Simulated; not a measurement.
# Nb2MoS6: a closer look at a trial structure, part 3 of 3

Aim: for this structure of Nb2MoS6, see whether it has a gap, which orbitals make up the states near it and how charge is shared, tighten the relaxation and compute its phonons.

DFT PBE, scalar-relativistic, plane waves, PAW. Earlier steps stand in the parts before.

## 5. Phonons on a q mesh

input.yaml reads:

```yaml
crystal:
  lattice:
    - [4.9549918389, -2.8595889162, 0.0299503446]
    - [4.9549918389, 2.8595889162, 0.0299503446]
    - [-1.6940729349, 0.0, 6.8702883636]
  atoms:
    - { symbol: Nb, position: [0.5890652198, 0.0776128693, 1.0000170813] }
    - { symbol: Nb, position: [0.9223871307, 0.4109347802, -1.70813e-05] }
    - { symbol: Mo, position: [0.255696618, 0.744303382, 0.0] }
    - { symbol: S, position: [0.8916309755, 0.706526955, 0.773886881] }
    - { symbol: S, position: [0.2181258374, 0.0329457721, 0.7739339375] }
    - { symbol: S, position: [0.5445012399, 0.3800845443, 0.7739239403] }
    - { symbol: S, position: [0.9670542279, 0.7818741626, 0.2260660625] }
    - { symbol: S, position: [0.293473045, 0.1083690245, 0.226113119] }
    - { symbol: S, position: [0.6199154557, 0.4554987601, 0.2260760597] }
basis:
  ecutwfc: 420
kpoints:
  mp_grid: { grid: [8, 8, 6] }
hamiltonian:
  xc: pbe
scf:
  occupations: { method: fermi_dirac, width: 0.15 }
output:
  eigenvalues: true
phonons:
  method: dfpt
  eigenvectors: true
  qmesh: [2, 2, 1]
  temperatures: { t_max: 1000, t_step: 100 }
  qpath:
    path:
      - [[0.0, 0.0, 0.0], [-0.3380647, 0.3380647, 0.0]]
      - [[-0.6619353, -0.3380647, 0.0], [-0.5, -0.5, 0.0], [0.0, 0.0, 0.0], [-0.5, -0.5, 0.5], [-0.69073873, -0.30926127, 0.5]]
      - [[-0.30926127, 0.30926127, 0.5], [0.0, 0.0, 0.5], [0.0, 0.0, 0.0]]
      - [[-0.5, 0.0, 0.5], [0.0, 0.0, 0.0], [-0.5, 0.0, 0.0]]
    npoints: 8
```

Launch:

```bash
> dft run input.yaml --threads 4 --pin off --max-ram 8192MiB --backend cpu --events-out ev --progress --plain --runs-dir out
```

The program printed:

```text
Warning: RAYON_NUM_THREADS=4 ignored (pool sized by the plan → 4); use --threads N
band count auto-derived: 49 (N_el = 76.0; filled up to band 38; 47 by the electrons, moments and atoms)
Engine: dft, x86_64-unknown-linux-gnu
Pseudopotentials: kind: paw
Pseudopotential: Nb, paw, valence charge 13, recommended cutoff 420 eV (normal), Nb.paw
Pseudopotential: Mo, paw, valence charge 14, recommended cutoff 420 eV (normal), Mo.paw
Pseudopotential: S, paw, valence charge 6, recommended cutoff 420 eV (normal), S.paw
Functional definition: PBE
  parameter kappa = 0.804
  parameter beta = 0.06672455060314922
  exchange = pbe_x(kappa = kappa, mu = beta*pi^2/3)
  correlation = pbe_c(beta = beta)
Crystal: 9 atoms, lattice volume = 194.984 Å³
Basis set: ecut = 420 eV, 3833 PW (Γ), exchange–correlation on 80×80×96 points (8 copies of the dense FFT grid, shifted against one another)
Bands: 49, of which v1, the nominal top of the filled ones, is band 38 counted from 1 (37 counted from 0)
Symmetry: 2 space group operations
k-points: 114 of 384 (time reversal used)
Non-local potential: Nb, projectors of the file, l = 0: 3, l = 1: 2, l = 2: 2, l = 3: 1
Non-local potential: Mo, projectors of the file, l = 0: 3, l = 1: 2, l = 2: 2, l = 3: 1
Non-local potential: S, projectors of the file, l = 0: 2, l = 1: 2, l = 2: 2
PAW form: soft (Blöchl's): semilocal exchange-correlation on the pseudo side does not see the compensation charge
PAW one-centre angular grid: Nb, 590 points (default); XC on 64 Gauss nodes
PAW one-centre angular grid: Mo, 590 points (default); XC on 64 Gauss nodes
PAW one-centre angular grid: S, 110 points (default); XC on 64 Gauss nodes
Initial density: superposition of atomic densities (neutral atoms: chi_scale 0, normalization atom), corrected by the library's trained network
Initial wavefunctions: pseudopotential atomic-orbital guess
Functional: x = pbe(κ = 0.804, μ = 0.2195149727645171), c = pbe(β = 0.06672455060314922)
SCF iter   1: F=—  HF=-19482.081966 eV  |F-HF|=—  |Δ(HF+E_count)|=         —  Δρ=6.42e-3  dr2=1.29e-1  ethr=1.77e-3  ⟨swp⟩=8.2  Hψ=25103  notcnv=0
preconditioner: auto → LDOS  [metal: Δε(μ)=0.001 eV  Ē_g=7.761 eV  σ=0.150 eV  W_gap=0.00  n_scr=38 (ndim 8)  ℏωp=19.2 eV  f_vac=0.125  D(μ)=5.16/eV (n_scr^D=28)  β→1.0]
SCF iter   2: F=—  HF=-19482.087644 eV  |F-HF|=—  |Δ(HF+E_count)|=   5.68e-3  Δρ=2.36e-3  dr2=9.27e-3  ethr=1.70e-4  ⟨swp⟩=1.9  Hψ=7632  notcnv=0
SCF iter   3: F=—  HF=-19482.086399 eV  |F-HF|=—  |Δ(HF+E_count)|=   1.24e-3  Δρ=1.19e-3  dr2=4.96e-3  ethr=1.22e-5  ⟨swp⟩=2.0  Hψ=9980  notcnv=0
SCF iter   4: F=—  HF=-19482.085927 eV  |F-HF|=—  |Δ(HF+E_count)|=   4.72e-4  Δρ=5.09e-4  dr2=1.09e-3  ethr=6.53e-6  ⟨swp⟩=1.0  Hψ=5586  notcnv=0
SCF iter   5: F=—  HF=-19482.085835 eV  |F-HF|=—  |Δ(HF+E_count)|=   9.24e-5  Δρ=1.35e-4  dr2=7.51e-5  ethr=1.44e-6  ⟨swp⟩=1.1  Hψ=5600  notcnv=0
SCF iter   6: F=—  HF=-19482.085821 eV  |F-HF|=—  |Δ(HF+E_count)|=   1.36e-5  Δρ=1.97e-5  dr2=1.47e-6  ethr=9.88e-8  ⟨swp⟩=2.1  Hψ=7883  notcnv=0
SCF iter   7: F=—  HF=-19482.086002 eV  |F-HF|=—  |Δ(HF+E_count)|=   1.81e-4  Δρ=4.44e-6  dr2=4.10e-8  ethr=1.94e-9  ⟨swp⟩=2.0  Hψ=8748  notcnv=0
SCF iter   8: F=—  HF=-19482.086002 eV  |F-HF|=—  |Δ(HF+E_count)|=   2.30e-8  Δρ=9.92e-7  dr2=1.43e-9  ethr=5.39e-11  ⟨swp⟩=2.0  Hψ=9317  notcnv=0
SCF iter   9: F=—  HF=-19482.086002 eV  |F-HF|=—  |Δ(HF+E_count)|=  5.64e-10  Δρ=3.08e-7  dr2=2.38e-10  ethr=1.88e-12  ⟨swp⟩=2.3  Hψ=9122  notcnv=0
SCF iter  10: F=—  HF=-19482.086002 eV  |F-HF|=—  |Δ(HF+E_count)|=  1.46e-11  Δρ=9.73e-8  dr2=3.25e-11  ethr=1.00e-12  ⟨swp⟩=2.5  Hψ=8052  notcnv=0
SCF iter  11: F=-19482.086002 eV  HF=-19482.086002 eV  |F-HF|=3.64e-12  |Δ(HF+E_count)|=    0.00e0  Δρ=3.10e-8  dr2=1.79e-12  ethr=1.00e-12  ⟨swp⟩=6.0  Hψ=25036  notcnv=0
SCF 1 converged in 11 iterations: F = -19482.086002 eV  dr2 = 1.79e-12
phonons: the bands overlap, so this run is a metal and interpolates without the dipole-dipole term. If the crystal is really an insulator or semiconductor, its LO-TO splitting is missing
NSCF: frozen V_eff on 114 k-points
WARN: eigensolver did not converge (k=94): 1 band(s) unlocked after 20 sweeps at ethr=1.52e-12 eV (storage-precision floor; scheduled 1.00e-12 eV) (lowest unlocked band 48, counted from 0; max residual 2.67e-6 eV among the unlocked bands, 2.67e-6 eV over every band; other slots of this pass that fall short are told together in one closing line; warning suppressed until the next SCF loop or pass starts)
NSCF: frozen V_eff on 196 k-points
DFPT response loops at q = (0, 0, 0) (fractional): preconditioner auto → Kerker (q_TF=auto, 2.332 Å⁻¹) (partly filled bands, converged f_vac=0.121); β = 1.00, the filter's whole step (`scf.mixing.beta` (0.50) is not read by the response loops under this deck's `scf.mixing.preconditioner`; to damp them name `kerker` or `kerker_dos`, under which they read `scf.mixing.beta`, and type it under 1.00, their step now; both keys bind the ground state too); Broyden in place of MSR1
NSCF: frozen V_eff on 392 k-points
DFPT response loops at q = (0, -0.5, 0) (fractional): mixed as the last ones told, above
```

Wall time 71 min (4 threads of Intel Xeon at 2.50GHz (Skylake/Cascade Lake), shared host).

Time ran out before the run ended; nothing from it is used below.

## 6. Phonons at the zone centre

Edit input.yaml of step 5 so:

```diff
@@ -28,10 +28 @@
   eigenvectors: true
-  qmesh: [2, 2, 1]
-  temperatures: { t_max: 1000, t_step: 100 }
-  qpath:
-    path:
-      - [[0.0, 0.0, 0.0], [-0.3380647, 0.3380647, 0.0]]
-      - [[-0.6619353, -0.3380647, 0.0], [-0.5, -0.5, 0.0], [0.0, 0.0, 0.0], [-0.5, -0.5, 0.5], [-0.69073873, -0.30926127, 0.5]]
-      - [[-0.30926127, 0.30926127, 0.5], [0.0, 0.0, 0.5], [0.0, 0.0, 0.0]]
-      - [[-0.5, 0.0, 0.5], [0.0, 0.0, 0.0], [-0.5, 0.0, 0.0]]
-    npoints: 8
```

Launch:

```bash
> dft run input.yaml --threads 4 --pin off --max-ram 8192MiB --backend cpu --events-out ev --progress --plain --runs-dir out
```

The program printed:

```text
Warning: RAYON_NUM_THREADS=4 ignored (pool sized by the plan → 4); use --threads N
band count auto-derived: 49 (N_el = 76.0; filled up to band 38; 47 by the electrons, moments and atoms)
Engine: dft, x86_64-unknown-linux-gnu
Pseudopotentials: kind: paw
Pseudopotential: Nb, paw, valence charge 13, recommended cutoff 420 eV (normal), Nb.paw
Pseudopotential: Mo, paw, valence charge 14, recommended cutoff 420 eV (normal), Mo.paw
Pseudopotential: S, paw, valence charge 6, recommended cutoff 420 eV (normal), S.paw
Functional definition: PBE
  parameter kappa = 0.804
  parameter beta = 0.06672455060314922
  exchange = pbe_x(kappa = kappa, mu = beta*pi^2/3)
  correlation = pbe_c(beta = beta)
Crystal: 9 atoms, lattice volume = 194.984 Å³
Basis set: ecut = 420 eV, 3833 PW (Γ), exchange–correlation on 80×80×96 points (8 copies of the dense FFT grid, shifted against one another)
Bands: 49, of which v1, the nominal top of the filled ones, is band 38 counted from 1 (37 counted from 0)
Symmetry: 2 space group operations
k-points: 196 of 384 (irreducible under 1 space group operation, time reversal used)
Non-local potential: Nb, projectors of the file, l = 0: 3, l = 1: 2, l = 2: 2, l = 3: 1
Non-local potential: Mo, projectors of the file, l = 0: 3, l = 1: 2, l = 2: 2, l = 3: 1
Non-local potential: S, projectors of the file, l = 0: 2, l = 1: 2, l = 2: 2
PAW form: soft (Blöchl's): semilocal exchange-correlation on the pseudo side does not see the compensation charge
PAW one-centre angular grid: Nb, 590 points (default); XC on 64 Gauss nodes
PAW one-centre angular grid: Mo, 590 points (default); XC on 64 Gauss nodes
PAW one-centre angular grid: S, 110 points (default); XC on 64 Gauss nodes
Initial density: superposition of atomic densities (neutral atoms: chi_scale 0, normalization atom), corrected by the library's trained network
Initial wavefunctions: pseudopotential atomic-orbital guess
Functional: x = pbe(κ = 0.804, μ = 0.2195149727645171), c = pbe(β = 0.06672455060314922)
SCF iter   1: F=—  HF=-19482.081941 eV  |F-HF|=—  |Δ(HF+E_count)|=         —  Δρ=6.42e-3  dr2=1.30e-1  ethr=1.77e-3  ⟨swp⟩=8.1  Hψ=43166  notcnv=0
preconditioner: auto → LDOS  [metal: Δε(μ)=0.001 eV  Ē_g=7.761 eV  σ=0.150 eV  W_gap=0.00  n_scr=38 (ndim 8)  ℏωp=19.2 eV  f_vac=0.125  D(μ)=5.16/eV (n_scr^D=28)  β→1.0]
SCF iter   2: F=—  HF=-19482.087641 eV  |F-HF|=—  |Δ(HF+E_count)|=   5.70e-3  Δρ=2.36e-3  dr2=9.27e-3  ethr=1.70e-4  ⟨swp⟩=1.9  Hψ=13043  notcnv=0
SCF iter   3: F=—  HF=-19482.086400 eV  |F-HF|=—  |Δ(HF+E_count)|=   1.24e-3  Δρ=1.19e-3  dr2=4.96e-3  ethr=1.22e-5  ⟨swp⟩=2.0  Hψ=17171  notcnv=0
SCF iter   4: F=—  HF=-19482.085926 eV  |F-HF|=—  |Δ(HF+E_count)|=   4.74e-4  Δρ=5.09e-4  dr2=1.09e-3  ethr=6.53e-6  ⟨swp⟩=1.0  Hψ=9604  notcnv=0
SCF iter   5: F=—  HF=-19482.085835 eV  |F-HF|=—  |Δ(HF+E_count)|=   9.08e-5  Δρ=1.35e-4  dr2=7.50e-5  ethr=1.43e-6  ⟨swp⟩=1.1  Hψ=9630  notcnv=0
SCF iter   6: F=—  HF=-19482.085824 eV  |F-HF|=—  |Δ(HF+E_count)|=   1.17e-5  Δρ=1.97e-5  dr2=1.47e-6  ethr=9.87e-8  ⟨swp⟩=2.1  Hψ=13625  notcnv=0
SCF iter   7: F=—  HF=-19482.086002 eV  |F-HF|=—  |Δ(HF+E_count)|=   1.79e-4  Δρ=4.43e-6  dr2=4.07e-8  ethr=1.94e-9  ⟨swp⟩=2.0  Hψ=15112  notcnv=0
SCF iter   8: F=—  HF=-19482.086002 eV  |F-HF|=—  |Δ(HF+E_count)|=   2.30e-8  Δρ=9.89e-7  dr2=1.41e-9  ethr=5.36e-11  ⟨swp⟩=2.0  Hψ=15960  notcnv=0
SCF iter   9: F=—  HF=-19482.086002 eV  |F-HF|=—  |Δ(HF+E_count)|=  5.78e-10  Δρ=3.08e-7  dr2=2.37e-10  ethr=1.86e-12  ⟨swp⟩=2.2  Hψ=15342  notcnv=0
SCF iter  10: F=—  HF=-19482.086002 eV  |F-HF|=—  |Δ(HF+E_count)|=    0.00e0  Δρ=9.63e-8  dr2=3.17e-11  ethr=1.00e-12  ⟨swp⟩=2.5  Hψ=13972  notcnv=0
SCF iter  11: F=-19482.086002 eV  HF=-19482.086002 eV  |F-HF|=3.64e-12  |Δ(HF+E_count)|=  3.64e-12  Δρ=3.08e-8  dr2=1.74e-12  ethr=1.00e-12  ⟨swp⟩=6.0  Hψ=43063  notcnv=0
SCF 1 converged in 11 iterations: F = -19482.086002 eV  dr2 = 1.74e-12
DFPT response loops at Γ: preconditioner auto → Kerker (q_TF=auto, 2.332 Å⁻¹) (partly filled bands, converged f_vac=0.121); β = 1.00, the filter's whole step (`scf.mixing.beta` (0.50) is not read by the response loops under this deck's `scf.mixing.preconditioner`; to damp them name `kerker` or `kerker_dos`, under which they read `scf.mixing.beta`, and type it under 1.00, their step now; both keys bind the ground state too); Broyden in place of MSR1
Step cancelled. What follows is not a result of the run: it is the report of the last solve that finished, which converged after 11 SCF iterations.
Free energy (F): -19482.086002 eV
Harris-Foulkes:  -19482.086002 eV  (|F-HF|=3.64e-12)
Internal energy: -19481.713847 eV  (E = F + TS)
E sigma→0 (E₀):  -19481.899924 eV
Entropy (-TS):   -0.372156 eV (-41.351 meV/atom)
Fermi energy:    7.516234 eV
--- Per-component energies (eV) ---
  E_band       = -608.265987
  E_kinetic    = 1868.817188
  E_local      = -6619.421709  (includes V_loc(G=0)·N_el)
  E_nonlocal   = 549.391035
  E_hartree    = 2579.355435
  E_xc         = -1117.276762
  E_vxc        = -1179.553387  (∫ρ·V_xc dr)
  E_paw        = -12948.166577  (= ΣΔE_a)
  E_vpaw       = -386.210020  (= ΣTr[D̂ρ^β])
  E_aug_tail   = 0.000064  (compensation charges beyond the density's cutoff)
  E_ewald      = -3794.412520
  E_smearing   = -0.372156  (= −TS)
  E_closure    = 0.000000  (closes the sum)
  Σ components = -19482.086002   (vs F -19482.086002, Δ=0.00e0)
--- Band table (eV; the first three rows and the last of 196) ---
  k-point 0: bands = ["-53.5236", "-47.3348", "-47.3048", "-27.6402", "-27.6391", "-27.5957", "-23.5439", "-23.5438", "-23.4431", "-23.3777", "-23.3505", "-23.3500", "-6.1715", "-4.7902", "-4.3632", "-4.3624", "-4.2147", "-4.2132", "2.1375", "2.5890", "2.5921", "3.1148", "3.5752", "3.8041", "3.8061", "4.1090", "4.1123", "4.7870", "5.0789", "5.0838", "5.1813", "5.6907", "5.7119", "6.1738", "6.1847", "6.6337", "7.8022", "7.8477", "7.8553", "9.1852", "9.7754", "10.2973", "10.3132", "10.5303", "10.5609", "11.1384", "11.1718", "11.5203", "11.5383"]
  k-point 1: bands = ["-53.5236", "-47.3348", "-47.3048", "-27.6402", "-27.6391", "-27.5957", "-23.5439", "-23.5438", "-23.4431", "-23.3777", "-23.3505", "-23.3500", "-6.1574", "-4.8155", "-4.3667", "-4.3544", "-4.2236", "-4.2095", "2.2227", "2.5842", "2.5942", "3.1172", "3.5764", "3.7950", "3.8162", "4.0984", "4.1653", "4.7763", "5.0802", "5.0814", "5.1720", "5.6272", "5.7401", "6.1706", "6.1873", "6.3199", "7.8475", "7.8577", "7.9981", "9.2031", "9.7753", "10.3026", "10.3116", "10.5354", "10.5497", "11.1000", "11.2135", "11.4692", "11.5730"]
  k-point 2: bands = ["-53.5236", "-47.3348", "-47.3048", "-27.6402", "-27.6391", "-27.5957", "-23.5439", "-23.5438", "-23.4431", "-23.3777", "-23.3505", "-23.3500", "-6.1279", "-4.8673", "-4.3629", "-4.3497", "-4.2289", "-4.2139", "2.4106", "2.5815", "2.5905", "3.1245", "3.5817", "3.8050", "3.8202", "4.1104", "4.2079", "4.7636", "5.0765", "5.0842", "5.1606", "5.5949", "5.7009", "5.8251", "6.1702", "6.1830", "7.8515", "7.8601", "8.2339", "9.2416", "9.7750", "10.3078", "10.3145", "10.5240", "10.5465", "11.0904", "11.1558", "11.5264", "11.5658"]
  k-point 195: bands = ["-53.5236", "-47.3249", "-47.3148", "-27.6399", "-27.6386", "-27.5955", "-23.5550", "-23.4979", "-23.4217", "-23.4006", "-23.3995", "-23.3370", "-5.2731", "-5.1767", "-4.6014", "-4.5490", "-4.5079", "-4.3516", "2.2653", "3.0013", "3.0078", "3.1573", "3.8018", "3.9045", "3.9134", "4.0567", "4.2767", "4.3436", "4.7592", "4.8118", "5.6299", "5.6377", "5.7505", "6.4148", "6.4872", "6.6476", "6.9979", "7.2555", "7.3619", "9.7860", "9.8034", "10.1361", "10.2289", "10.4162", "10.5950", "10.7932", "10.8342", "11.3761", "11.6150"]
End of that report.
Error: SIGTERM received: cancelled by the caller after 13 completed zone-centre DFPT responses
```

Run time: 24 min. Hardware: 4 threads of Intel Xeon at 2.50GHz (Skylake/Cascade Lake), shared host.

It was stopped at the time limit.

## 7. Outcome

What follows sums up all 3 parts.

| quantity | value |
| --- | --- |
| gap | none (metal) |
| states at the Fermi level | 5.96 per eV per cell |
| Bader charges | Nb +1.64, Mo +1.25, S -0.75 e |

**Reading.** It comes out metallic. Of the projected weight within 0.25 eV of the Fermi level, the largest part is Nb 4d (47 %) and S 3p (25 %). Bader charges reach 1.6 e, so charge transfer in this metal is strong. Layers here are held mostly by dispersion, which this level lacks, so their spacing and the stiffness across them are unreliable there.
